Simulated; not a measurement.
**Tl3Cu: a listed cell, distorted in several ways**

How do energy, forces, pressure and gap of Tl3Cu change under further strains and shifts, distortions that keep the symmetry, other functionals? Each case is one self-consistent run.

Computed with an electronic-structure code (DFT PBE, scalar-relativistic, plane waves, PAW, unless a step's input says otherwise).

## 1. Starting point

The structure is cubic, space group Pm-3m (No. 221). Conventional cell: a = 4.717 Å, b = 4.717 Å, c = 4.717 Å, α = 90.00°, β = 90.00°, γ = 90.00°. Tl (site symmetry 4/mmm) has 8 Tl at 3.34 Å and 4 Cu at 3.34 Å as nearest neighbours. Cu (site symmetry m-3m) has 12 Tl at 3.34 Å as nearest neighbours.

As a file:

```xyz
4
Lattice="4.7170 0.0000 0.0000 0.0000 4.7170 0.0000 0.0000 0.0000 4.7170" Properties=species:S:1:pos:R:3 pbc="T T T"
Tl    0.0000    2.3585    2.3585
Tl    2.3585    0.0000    2.3585
Tl    2.3585    2.3585    0.0000
Cu    0.0000    0.0000    0.0000
```

The structure comes from the Materials Project (structure only).

## 2. A distortion that keeps the symmetry

The change: strain xx, yy, zz, yz, xz, xy = -2.7, -2.7, -2.7, +0.0, +0.0, +0.0 %.

The input, input.yaml:

```yaml
crystal:
  lattice:
    - [4.5882711246, 0.0, 0.0]
    - [0.0, 4.5882711246, 0.0]
    - [0.0, 0.0, 4.5882711246]
  atoms:
    - { symbol: Tl, position: [0.0, 0.5, 0.5] }
    - { symbol: Tl, position: [0.5, 0.0, 0.5] }
    - { symbol: Tl, position: [0.5, 0.5, 0.0] }
    - { symbol: Cu, position: [0.0, 0.0, 0.0] }
basis:
  ecutwfc: 420
kpoints:
  mp_grid: { grid: [10, 10, 10] }
hamiltonian:
  xc: pbe
scf:
  occupations: { method: gaussian, width: 0.1 }
output:
  forces: true
  stress: true
  eigenvalues: true
```

Command:

```
$ dft run input.yaml --threads 1 --pin off --max-ram 1331MiB --backend cpu --events-out ev --progress --plain --runs-dir out
```

What it wrote (excerpt; [...] marks lines left out):

```text
Warning: RAYON_NUM_THREADS=1 ignored (pool sized by the plan → 1); use --threads N
[...]
Pseudopotentials: kind: paw
Pseudopotential: Tl, paw, valence charge 13, recommended cutoff 420 eV (normal), Tl.paw
Pseudopotential: Cu, paw, valence charge 19, recommended cutoff 420 eV (normal), Cu.paw
Functional definition: PBE
[...]
Crystal: 4 atoms, lattice volume = 96.593 Å³
Basis set: ecut = 420 eV, 1863 PW (Γ), exchange–correlation on 64×64×64 points (8 copies of the dense FFT grid, shifted against one another)
Bands: 35, of which v1, the nominal top of the filled ones, is band 29 counted from 1 (28 counted from 0)
Symmetry: 48 space group operations
Space group: Pm-3m (ITA 221), of the structure as read, at distance tolerance 4.6e-5 Å
k-points: 56 of 1000
[...]
SCF iter   1: F=—  HF=-40956.355920 eV  |F-HF|=—  |Δ(HF+E_count)|=         —  Δρ=1.20e-3  dr2=2.11e-3  ethr=1.77e-3  ⟨swp⟩=6.7  Hψ=7826  notcnv=0
[...]
SCF iter   7: F=-40956.357036 eV  HF=-40956.357036 eV  |F-HF|=1.02e-8  |Δ(HF+E_count)|=   2.99e-8  Δρ=4.46e-6  dr2=3.28e-8  ethr=1.72e-10  ⟨swp⟩=7.1  Hψ=7448  notcnv=0
[...]
SCF converged after 7 iterations
Free energy (F): -40956.357036 eV
[...]
E sigma→0 (E₀):  -40956.352368 eV
Entropy (-TS):   -0.009336 eV (-2.334 meV/atom)
Fermi energy:    11.364127 eV
[...]
--- Forces (eV/Å), atoms counted from 1 ---
  atom   1  Tl     0.00000000     0.00000000     0.00000000
  atom   2  Tl    -0.00000000    -0.00000000     0.00000000
  atom   3  Tl    -0.00000000     0.00000000    -0.00000000
  atom   4  Cu    -0.00000000     0.00000000     0.00000000
[...]
--- Stress (GPa, compression-positive) ---
        3.293472       0.000000       0.000000
       -0.000000       3.293472       0.000000
        0.000000      -0.000000       3.293472
  P = ⅓ Tr σ = 3.2935 GPa (32.935 kbar)
--- Band table (eV; the first three rows and the last of 56) ---
[...]
```

Wall time 16 s (1 thread of an x86-64 CPU, shared host); peak memory 0.46 GiB.

## 3. A run with other settings

input.yaml: that of step 2 with these lines changed.

```diff
@@ -17,6 +17,7 @@
 scf:
-  occupations: { method: gaussian, width: 0.1 }
+  occupationss: { method: gaussian, width: 0.1 }
+  max_iter: 60
 output:
   forces: true
+  eigenvalues: true
   stress: true
-  eigenvalues: true
```

Command:

```
$ dft run input.yaml --threads 1 --pin off --max-ram 1331MiB --backend cpu --events-out ev --progress --plain --runs-dir out
```

What it wrote:

```text
Error: YAML parse error: error: line 18 column 3: unknown field `occupationss`, expected one of max_iter, algorithm, n_extra_bands, self_checks, convergence, lower_state_search, omitted_lower_state_checks, lower_solution_reach, mixing, occupations, eigensolver, initial_density, exx
  --> <input>:18:3
   |
16 |   xc: pbe
17 | scf:
18 |   occupationss: { method: gaussian, width: 0.1 }
   |   ^ unknown field `occupationss`, expected one of max_iter, algorithm, n_extra_bands, self_checks, convergence, lower_state_search, omitted_lower_state_checks, lower_solution_reach, mixing, occupations, eigensolver, initial_density, exx
19 |   max_iter: 60
20 | output:
   |
```

Run time: 0.03 s. Hardware: 1 thread, shared host; peak memory 0.05 GiB.

## 4. What went wrong

The program refused the input before any cycle. The line that matters: «line 18 column 3: unknown field `occupationss`, expected one of max_iter, algorithm, n_extra_bands, self_checks, convergence, ...»

In the input, scf.max_iter is 60. A key is misspelt, and the program accepts no key that it doesn't know.

What to do: spell the key as the program lists it.

## 5. A change within a subgroup

The change: strain xx, yy, zz, yz, xz, xy = -1.4, -1.4, -1.4, -2.0, +2.0, -2.0 %; atoms moved by 0.25 Å root mean square, at most 0.41 Å.

The input, input.yaml:

```yaml
crystal:
  lattice:
    - [4.6522807874, -0.09433996, 0.09433996]
    - [-0.09433996, 4.6522807874, -0.09433996]
    - [0.09433996, -0.09433996, 4.6522807874]
  atoms:
    - { symbol: Tl, position: [0.0203517802, 0.4969354814, 0.5273274676] }
    - { symbol: Tl, position: [0.5273274676, -0.0203517802, 0.5030645186] }
    - { symbol: Tl, position: [0.5030645186, 0.4726725324, 0.0203517802] }
    - { symbol: Cu, position: [-0.0507437664, 0.0507437664, -0.0507437664] }
basis:
  ecutwfc: 420
kpoints:
  mp_grid: { grid: [9, 9, 9] }
hamiltonian:
  xc: pbe
scf:
  occupations: { method: gaussian, width: 0.1 }
output:
  forces: true
  stress: true
  eigenvalues: true
  populations: true
```

Command:

```
$ dft run input.yaml --threads 1 --pin off --max-ram 1331MiB --backend cpu --events-out ev --progress --plain --runs-dir out
```

What it wrote (excerpt; [...] marks lines left out):

```text
Warning: RAYON_NUM_THREADS=1 ignored (pool sized by the plan → 1); use --threads N
[...]
[... 4 set-up lines as earlier in the session ...]
[...]
Crystal: 4 atoms, lattice volume = 100.570 Å³
Basis set: ecut = 420 eV, 1947 PW (Γ), exchange–correlation on 64×64×64 points (8 copies of the dense FFT grid, shifted against one another)
Bands: 35, of which v1, the nominal top of the filled ones, is band 29 counted from 1 (28 counted from 0)
Symmetry: 3 space group operations
Space group: R3 (ITA 146), of the structure as read, at distance tolerance 4.7e-5 Å
k-points: 125 of 729 (time reversal used)
[...]
SCF converged after 7 iterations
Free energy (F): -40956.413343 eV
[...]
E sigma→0 (E₀):  -40956.408972 eV
Entropy (-TS):   -0.008741 eV (-2.185 meV/atom)
Fermi energy:    10.766250 eV
[...]
--- Forces (eV/Å), atoms counted from 1 ---
  atom   1  Tl    -0.02378919     0.01049837    -0.02495671
  atom   2  Tl    -0.02495671     0.02378919    -0.01049837
  atom   3  Tl    -0.01049837     0.02495671    -0.02378919
  atom   4  Cu     0.05923457    -0.05923457     0.05923457
[...]
--- Stress (GPa, compression-positive) ---
        2.383771       0.004890      -0.004890
        0.004890       2.383771       0.004890
       -0.004890       0.004890       2.383771
  P = ⅓ Tr σ = 2.3838 GPa (23.838 kbar)
--- Band table (eV; the first three rows and the last of 125) ---
[...]
--- Löwdin populations: 4 sites ---
  site symbol       q [e]
     0     Tl     13.1403
     1     Tl     13.1403
     2     Tl     13.1403
     3     Cu     18.4714
  spilling = 0.001855 (of n_electrons = 58.000000)
```

Wall time 73 s (1 thread of an x86-64 CPU, shared host); peak memory 0.58 GiB.

Per atom:

| atom | Löwdin electrons |
| --- | --- |
| Tl1 | 13.14 |
| Tl2 | 13.14 |
| Tl3 | 13.14 |
| Cu4 | 18.47 |

## 6. Another functional, on a distorted cell: r2SCAN

What differs from the listed cell: strain xx, yy, zz, yz, xz, xy = +2.1, +2.1, +2.1, +0.0, +0.0, +0.0 %.

The input, input.yaml:

```yaml
crystal:
  lattice:
    - [4.8138851389, 0.0, 0.0]
    - [0.0, 4.8138851389, 0.0]
    - [0.0, 0.0, 4.8138851389]
  atoms:
    - { symbol: Tl, position: [0.0, 0.5, 0.5] }
    - { symbol: Tl, position: [0.5, 0.0, 0.5] }
    - { symbol: Tl, position: [0.5, 0.5, 0.0] }
    - { symbol: Cu, position: [0.0, 0.0, 0.0] }
basis:
  ecutwfc: 500
kpoints:
  mp_grid: { grid: [10, 10, 10] }
hamiltonian:
  xc: r2scan
scf:
  occupations: { method: gaussian, width: 0.1 }
output:
  forces: true
  stress: true
  eigenvalues: true
```

Command:

```
$ dft run input.yaml --threads 1 --pin off --max-ram 1331MiB --backend cpu --events-out ev --progress --plain --runs-dir out
```

What it wrote (excerpt; [...] marks lines left out):

```text
Warning: RAYON_NUM_THREADS=1 ignored (pool sized by the plan → 1); use --threads N
[...]
[... 1 set-up line as earlier in the session ...]
Pseudopotential: Tl, paw, valence charge 13, recommended cutoff 500 eV (meta_gga), Tl.paw
Pseudopotential: Cu, paw, valence charge 19, recommended cutoff 500 eV (meta_gga), Cu.paw
Functional definition: r2SCAN
[...]
Crystal: 4 atoms, lattice volume = 111.555 Å³
Basis set: ecut = 500 eV, 2897 PW (Γ), exchange–correlation on 144×144×144 points (64 copies of the dense FFT grid, shifted against one another)
Bands: 35, of which v1, the nominal top of the filled ones, is band 29 counted from 1 (28 counted from 0)
[... 1 set-up line as earlier in the session ...]
Space group: Pm-3m (ITA 221), of the structure as read, at distance tolerance 4.8e-5 Å
k-points: 56 of 1000
[...]
SCF iter   1: F=—  HF=-41005.587607 eV  |F-HF|=—  |Δ(HF+E_count)|=         —  Δρ=2.03e-2  dr2=3.12e-1  dr2_τ=1.89e-2  ethr=1.77e-3  ⟨swp⟩=6.6  Hψ=7610  notcnv=0
[...]
SCF iter   8: F=-41005.530447 eV  HF=-41005.530447 eV  |F-HF|=1.79e-8  |Δ(HF+E_count)|=   4.91e-7  Δρ=8.87e-6  dr2=5.94e-8  dr2_τ=8.73e-10  ethr=1.72e-10  ⟨swp⟩=6.4  Hψ=8729  notcnv=0
[...]
SCF converged after 8 iterations
Free energy (F): -41005.530447 eV
[...]
E sigma→0 (E₀):  -41005.526218 eV
Entropy (-TS):   -0.008459 eV (-2.115 meV/atom)
Fermi energy:    9.296156 eV
[...]
--- Forces (eV/Å), atoms counted from 1 ---
  atom   1  Tl     0.00000000     0.00000000    -0.00000000
  atom   2  Tl     0.00000000    -0.00000000    -0.00000000
  atom   3  Tl     0.00000000    -0.00000000    -0.00000000
  atom   4  Cu    -0.00000000     0.00000000    -0.00000000
[...]
--- Stress (GPa, compression-positive) ---
       -3.120112       0.000000       0.000000
       -0.000000      -3.120112      -0.000000
        0.000000      -0.000000      -3.120112
  P = ⅓ Tr σ = -3.1201 GPa (-31.201 kbar)
--- Band table (eV; the first three rows and the last of 56) ---
[...]
```

It took 49 s on 1 thread of an x86-64 CPU, shared host; peak memory 0.7 GiB.

## 7. A distortion that keeps the symmetry

The change: strain xx, yy, zz, yz, xz, xy = +1.6, +1.6, +1.6, +0.0, +0.0, +0.0 %.

input.yaml: that of step 6 with these lines changed.

```diff
@@ -2,5 +2,5 @@
   lattice:
-    - [4.8138851389, 0.0, 0.0]
-    - [0.0, 4.8138851389, 0.0]
-    - [0.0, 0.0, 4.8138851389]
+    - [4.7920454382, 0.0, 0.0]
+    - [0.0, 4.7920454382, 0.0]
+    - [0.0, 0.0, 4.7920454382]
   atoms:
@@ -11,3 +11,3 @@
 basis:
-  ecutwfc: 500
+  ecutwfc: 420
 kpoints:
@@ -15,3 +15,3 @@
 hamiltonian:
-  xc: r2scan
+  xc: pbe
 scf:
```

Command:

```
$ dft run input.yaml --threads 1 --pin off --max-ram 1331MiB --backend cpu --events-out ev --progress --plain --runs-dir out
```

What it wrote (excerpt; [...] marks lines left out):

```text
Warning: RAYON_NUM_THREADS=1 ignored (pool sized by the plan → 1); use --threads N
[...]
[... 4 set-up lines as earlier in the session ...]
[...]
Crystal: 4 atoms, lattice volume = 110.043 Å³
Basis set: ecut = 420 eV, 2109 PW (Γ), exchange–correlation on 72×72×72 points (8 copies of the dense FFT grid, shifted against one another)
Bands: 35, of which v1, the nominal top of the filled ones, is band 29 counted from 1 (28 counted from 0)
[... 2 set-up lines as earlier in the session ...]
k-points: 56 of 1000
[...]
SCF iter   1: F=—  HF=-40956.411236 eV  |F-HF|=—  |Δ(HF+E_count)|=         —  Δρ=1.40e-3  dr2=3.65e-3  ethr=1.77e-3  ⟨swp⟩=6.5  Hψ=7628  notcnv=0
[...]
SCF iter   7: F=-40956.412137 eV  HF=-40956.412137 eV  |F-HF|=2.55e-8  |Δ(HF+E_count)|=   2.67e-8  Δρ=5.52e-6  dr2=7.80e-8  ethr=1.72e-10  ⟨swp⟩=7.0  Hψ=8147  notcnv=0
[...]
SCF converged after 7 iterations
Free energy (F): -40956.412137 eV
[...]
E sigma→0 (E₀):  -40956.407711 eV
Entropy (-TS):   -0.008851 eV (-2.213 meV/atom)
Fermi energy:    9.497304 eV
[...]
--- Forces (eV/Å), atoms counted from 1 ---
  atom   1  Tl     0.00000000     0.00000000    -0.00000000
  atom   2  Tl     0.00000000    -0.00000000    -0.00000000
  atom   3  Tl     0.00000000    -0.00000000     0.00000000
  atom   4  Cu     0.00000000    -0.00000000    -0.00000000
[...]
--- Stress (GPa, compression-positive) ---
       -1.367101       0.000000       0.000000
       -0.000000      -1.367101      -0.000000
        0.000000      -0.000000      -1.367101
  P = ⅓ Tr σ = -1.3671 GPa (-13.671 kbar)
--- Band table (eV; the first three rows and the last of 56) ---
[...]
```

Run time: 20 s. Hardware: 1 thread of an x86-64 CPU, shared host; peak memory 0.48 GiB.

## 8. Functional and cell changed: r2SCAN

The change: strain xx, yy, zz, yz, xz, xy = +0.2, +0.2, +0.2, +0.0, +0.0, +0.0 %.

input.yaml: that of step 7 with these lines changed.

```diff
@@ -2,5 +2,5 @@
   lattice:
-    - [4.7920454382, 0.0, 0.0]
-    - [0.0, 4.7920454382, 0.0]
-    - [0.0, 0.0, 4.7920454382]
+    - [4.7260074662, 0.0, 0.0]
+    - [0.0, 4.7260074662, 0.0]
+    - [0.0, 0.0, 4.7260074662]
   atoms:
@@ -11,3 +11,3 @@
 basis:
-  ecutwfc: 420
+  ecutwfc: 500
 kpoints:
@@ -15,3 +15,3 @@
 hamiltonian:
-  xc: pbe
+  xc: r2scan
 scf:
@@ -22 +22,2 @@
   eigenvalues: true
+  populations: true
```

Command:

```
$ dft run input.yaml --threads 1 --pin off --max-ram 1331MiB --backend cpu --events-out ev --progress --plain --runs-dir out
```

What it wrote (excerpt; [...] marks lines left out):

```text
Warning: RAYON_NUM_THREADS=1 ignored (pool sized by the plan → 1); use --threads N
[...]
[... 4 set-up lines as earlier in the session ...]
[...]
Crystal: 4 atoms, lattice volume = 105.556 Å³
Basis set: ecut = 500 eV, 2721 PW (Γ), exchange–correlation on 144×144×144 points (64 copies of the dense FFT grid, shifted against one another)
Bands: 35, of which v1, the nominal top of the filled ones, is band 29 counted from 1 (28 counted from 0)
[... 1 set-up line as earlier in the session ...]
Space group: Pm-3m (ITA 221), of the structure as read, at distance tolerance 4.7e-5 Å
k-points: 56 of 1000
[...]
SCF converged after 8 iterations
Free energy (F): -41005.623448 eV
[...]
E sigma→0 (E₀):  -41005.619326 eV
Entropy (-TS):   -0.008244 eV (-2.061 meV/atom)
Fermi energy:    10.030183 eV
[...]
--- Forces (eV/Å), atoms counted from 1 ---
  atom   1  Tl     0.00000000     0.00000000     0.00000000
  atom   2  Tl     0.00000000    -0.00000000     0.00000000
  atom   3  Tl     0.00000000     0.00000000    -0.00000000
  atom   4  Cu    -0.00000000    -0.00000000     0.00000000
[...]
--- Stress (GPa, compression-positive) ---
       -1.761595       0.000000       0.000000
        0.000000      -1.761595       0.000000
        0.000000       0.000000      -1.761595
  P = ⅓ Tr σ = -1.7616 GPa (-17.616 kbar)
--- Band table (eV; the first three rows and the last of 56) ---
[...]
--- Löwdin populations: 4 sites ---
  site symbol       q [e]
     0     Tl     13.1330
     1     Tl     13.1330
     2     Tl     13.1330
     3     Cu     18.5073
  spilling = 0.001616 (of n_electrons = 58.000000)
```

It took 55 s on 1 thread of an x86-64 CPU, shared host; peak memory 0.68 GiB.

By site:

| atom | Löwdin electrons |
| --- | --- |
| Tl1 | 13.13 |
| Tl2 | 13.13 |
| Tl3 | 13.13 |
| Cu4 | 18.51 |

## 9. Another functional, on a distorted cell: r2SCAN

What differs from the listed cell: strain xx, yy, zz, yz, xz, xy = +1.0, +1.0, +1.0, +0.0, +0.0, +0.0 %.

input.yaml: that of step 8 with these lines changed.

```diff
@@ -2,5 +2,5 @@
   lattice:
-    - [4.7260074662, 0.0, 0.0]
-    - [0.0, 4.7260074662, 0.0]
-    - [0.0, 0.0, 4.7260074662]
+    - [4.7619509909, 0.0, 0.0]
+    - [0.0, 4.7619509909, 0.0]
+    - [0.0, 0.0, 4.7619509909]
   atoms:
@@ -22,2 +22 @@
   eigenvalues: true
-  populations: true
```

Command:

```
$ dft run input.yaml --threads 1 --pin off --max-ram 1331MiB --backend cpu --events-out ev --progress --plain --runs-dir out
```

What it wrote (excerpt; [...] marks lines left out):

```text
Warning: RAYON_NUM_THREADS=1 ignored (pool sized by the plan → 1); use --threads N
[...]
[... 4 set-up lines as earlier in the session ...]
[...]
Crystal: 4 atoms, lattice volume = 107.983 Å³
Basis set: ecut = 500 eV, 2777 PW (Γ), exchange–correlation on 144×144×144 points (64 copies of the dense FFT grid, shifted against one another)
Bands: 35, of which v1, the nominal top of the filled ones, is band 29 counted from 1 (28 counted from 0)
[... 2 set-up lines as earlier in the session ...]
k-points: 56 of 1000
[...]
SCF iter   1: F=—  HF=-41005.646138 eV  |F-HF|=—  |Δ(HF+E_count)|=         —  Δρ=2.04e-2  dr2=3.03e-1  dr2_τ=1.98e-2  ethr=1.77e-3  ⟨swp⟩=6.6  Hψ=7634  notcnv=0
[...]
SCF iter   8: F=-41005.592014 eV  HF=-41005.592014 eV  |F-HF|=1.31e-8  |Δ(HF+E_count)|=   4.82e-7  Δρ=8.82e-6  dr2=5.77e-8  dr2_τ=8.91e-10  ethr=1.72e-10  ⟨swp⟩=6.5  Hψ=8690  notcnv=0
[...]
SCF converged after 8 iterations
Free energy (F): -41005.592014 eV
[...]
E sigma→0 (E₀):  -41005.587933 eV
Entropy (-TS):   -0.008161 eV (-2.040 meV/atom)
Fermi energy:    9.722115 eV
[...]
--- Forces (eV/Å), atoms counted from 1 ---
  atom   1  Tl     0.00000000    -0.00000000    -0.00000000
  atom   2  Tl     0.00000000    -0.00000000     0.00000000
  atom   3  Tl     0.00000000     0.00000000     0.00000000
  atom   4  Cu    -0.00000000     0.00000000     0.00000000
[...]
--- Stress (GPa, compression-positive) ---
       -2.374111      -0.000000       0.000000
       -0.000000      -2.374111       0.000000
        0.000000       0.000000      -2.374111
  P = ⅓ Tr σ = -2.3741 GPa (-23.741 kbar)
--- Band table (eV; the first three rows and the last of 56) ---
[...]
```

Wall time 48 s (1 thread of an x86-64 CPU, shared host); peak memory 0.69 GiB.

## 10. A change within the space group

Against the listed cell: strain xx, yy, zz, yz, xz, xy = +0.3, +0.3, +0.3, +0.0, +0.0, +0.0 %.

input.yaml: that of step 9 with these lines changed.

```diff
@@ -2,5 +2,5 @@
   lattice:
-    - [4.7619509909, 0.0, 0.0]
-    - [0.0, 4.7619509909, 0.0]
-    - [0.0, 0.0, 4.7619509909]
+    - [4.7289320049, 0.0, 0.0]
+    - [0.0, 4.7289320049, 0.0]
+    - [0.0, 0.0, 4.7289320049]
   atoms:
@@ -11,3 +11,3 @@
 basis:
-  ecutwfc: 500
+  ecutwfc: 420
 kpoints:
@@ -15,3 +15,3 @@
 hamiltonian:
-  xc: r2scan
+  xc: pbe
 scf:
```

Command:

```
$ dft run input.yaml --threads 1 --pin off --max-ram 1331MiB --backend cpu --events-out ev --progress --plain --runs-dir out
```

What it wrote (excerpt; [...] marks lines left out):

```text
Warning: RAYON_NUM_THREADS=1 ignored (pool sized by the plan → 1); use --threads N
[...]
[... 4 set-up lines as earlier in the session ...]
[...]
Crystal: 4 atoms, lattice volume = 105.752 Å³
Basis set: ecut = 420 eV, 2103 PW (Γ), exchange–correlation on 64×64×64 points (8 copies of the dense FFT grid, shifted against one another)
Bands: 35, of which v1, the nominal top of the filled ones, is band 29 counted from 1 (28 counted from 0)
[... 2 set-up lines as earlier in the session ...]
k-points: 56 of 1000
[...]
SCF iter   1: F=—  HF=-40956.433656 eV  |F-HF|=—  |Δ(HF+E_count)|=         —  Δρ=1.19e-3  dr2=2.91e-3  ethr=1.77e-3  ⟨swp⟩=6.6  Hψ=7695  notcnv=0
[...]
SCF iter   7: F=-40956.434590 eV  HF=-40956.434590 eV  |F-HF|=3.45e-8  |Δ(HF+E_count)|=   2.73e-8  Δρ=5.22e-6  dr2=6.11e-8  ethr=1.72e-10  ⟨swp⟩=7.0  Hψ=7545  notcnv=0
[...]
SCF converged after 7 iterations
Free energy (F): -40956.434590 eV
[...]
E sigma→0 (E₀):  -40956.430361 eV
Entropy (-TS):   -0.008458 eV (-2.115 meV/atom)
Fermi energy:    10.033215 eV
[...]
--- Forces (eV/Å), atoms counted from 1 ---
  atom   1  Tl     0.00000000    -0.00000000     0.00000000
  atom   2  Tl     0.00000000    -0.00000000     0.00000000
  atom   3  Tl     0.00000000     0.00000000     0.00000000
  atom   4  Cu    -0.00000000     0.00000000    -0.00000000
[...]
--- Stress (GPa, compression-positive) ---
       -0.261713      -0.000000       0.000000
        0.000000      -0.261713       0.000000
        0.000000       0.000000      -0.261713
  P = ⅓ Tr σ = -0.2617 GPa (-2.617 kbar)
--- Band table (eV; the first three rows and the last of 56) ---
[...]
```

It took 18 s on 1 thread of an x86-64 CPU, shared host; peak memory 0.47 GiB.

## 11. Summary of results

| step | case | energy (meV/atom) | pressure (GPa) | largest force (eV/Å) | gap on the mesh (eV) |
| --- | --- | --- | --- | --- | --- |
| 2 | a distortion that keeps the symmetry | +0.0 | 3.3 | 0.00 | 0.00 |
| 5 | a change within a subgroup | -14.2* | 2.4 | 0.10 | 0.00 |
| 6 | another functional, on a distorted cell: r2SCAN | n/a | -3.1 | 0.00 | 0.00 |
| 7 | a distortion that keeps the symmetry | -13.8 | -1.4 | 0.00 | 0.00 |
| 8 | functional and cell changed: r2SCAN | n/a | -1.8 | 0.00 | 0.00 |
| 9 | another functional, on a distorted cell: r2SCAN | n/a | -2.4 | 0.00 | 0.00 |
| 10 | a change within the space group | -19.5 | -0.3 | 0.00 | 0.00 |

Energies are counted from step 2, with the smearing taken to zero; a star marks another k mesh, which can shift energies by itself, so starred rows don't rank against the others. Other atoms or functionals have another zero of energy (n/a). A gap of 0.00 means none on the mesh at this level.

What this shows: Among the distorted cells of the listed formula and level the largest force, 0.10 eV/Å, acts on Cu4 in step 5. The distorted cells of the listed formula and level show no gap on the mesh. Spin-orbit coupling is left out for Tl.
